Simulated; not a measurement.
# CoSi2: the cost of one run

Program: an electronic-structure code. Level of theory: DFT PBEsol, scalar-relativistic, plane waves, PAW. These are calculated values, not measurements.

1 further run of the same task is left out (set aside as unsound or not needed).

**1. Starting point**

The structure is tetragonal, space group I4/mcm (No. 140). Conventional cell: a = 6.280 Å, b = 6.280 Å, c = 5.398 Å, α = 90.00°, β = 90.00°, γ = 90.00°. Co (site symmetry 422) has 2 Co at 2.70 Å and 8 Sn at 2.70 Å as nearest neighbours. Sn (site symmetry m2m) has 4 Co at 2.70 Å and 3 Sn at 2.95 to 3.08 Å as nearest neighbours.

As a file:

```
Co Sn
1.0
    -3.13979    3.13979    2.69876
     3.13979   -3.13979    2.69876
     3.13979    3.13979   -2.69876
Co Sn
2 4
Direct
  0.25000 0.25000 0.00000
  0.75000 0.75000 0.00000
  0.66633 0.16633 0.83266
  0.16633 0.33367 0.50000
  0.33367 0.83367 0.16734
  0.83367 0.66633 0.50000
```

This cell was relaxed beforehand with the same method: volume 17.74 Å³/atom, gap on the mesh none (metal).

**2. The substitution Sn → Si**

CoSi2 starts from the relaxed positions of CoSn2, with all lengths scaled by 0.905, a guess from tabulated radii. Atoms that may carry a moment start with parallel spins.

**3. Quick check of gap, pressure and forces (CoSi2)**

Contents of input.yaml:

```yaml
crystal:
  lattice:
    - [-2.8425217955, 2.8425217955, 2.4432498133]
    - [2.8425217955, -2.8425217955, 2.4432498133]
    - [2.8425217955, 2.8425217955, -2.4432498133]
  atoms:
    - { symbol: Co, position: [0.25, 0.25, 0.0], spin: 3.0 }
    - { symbol: Co, position: [0.75, 0.75, 0.0], spin: 3.0 }
    - { symbol: Si, position: [0.6663276326, 0.1663276326, 0.8326552652] }
    - { symbol: Si, position: [0.1663276326, 0.3336723674, 0.5] }
    - { symbol: Si, position: [0.3336723674, 0.8336723674, 0.1673447348] }
    - { symbol: Si, position: [0.8336723674, 0.6663276326, 0.5] }
basis:
  ecutwfc: 420
kpoints:
  mp_grid: { grid: [6, 6, 6] }
hamiltonian:
  xc: pbesol
scf:
  occupations: { method: gaussian, width: 0.1 }
  lower_state_search: "off"
output:
  forces: true
  stress: true
  eigenvalues: true
  populations: true
magnetization:
  spin_polarized: true
```

Started as:

```sh
> dft run input.yaml --threads 1 --pin off --max-ram 2560MiB --backend cpu --events-out ev --progress --plain --runs-dir out
```

Q: Estimate wall time and peak memory on 1 thread of Arm Neoverse V1, shared host.

About 19 s, with a peak of 0.42 GiB.
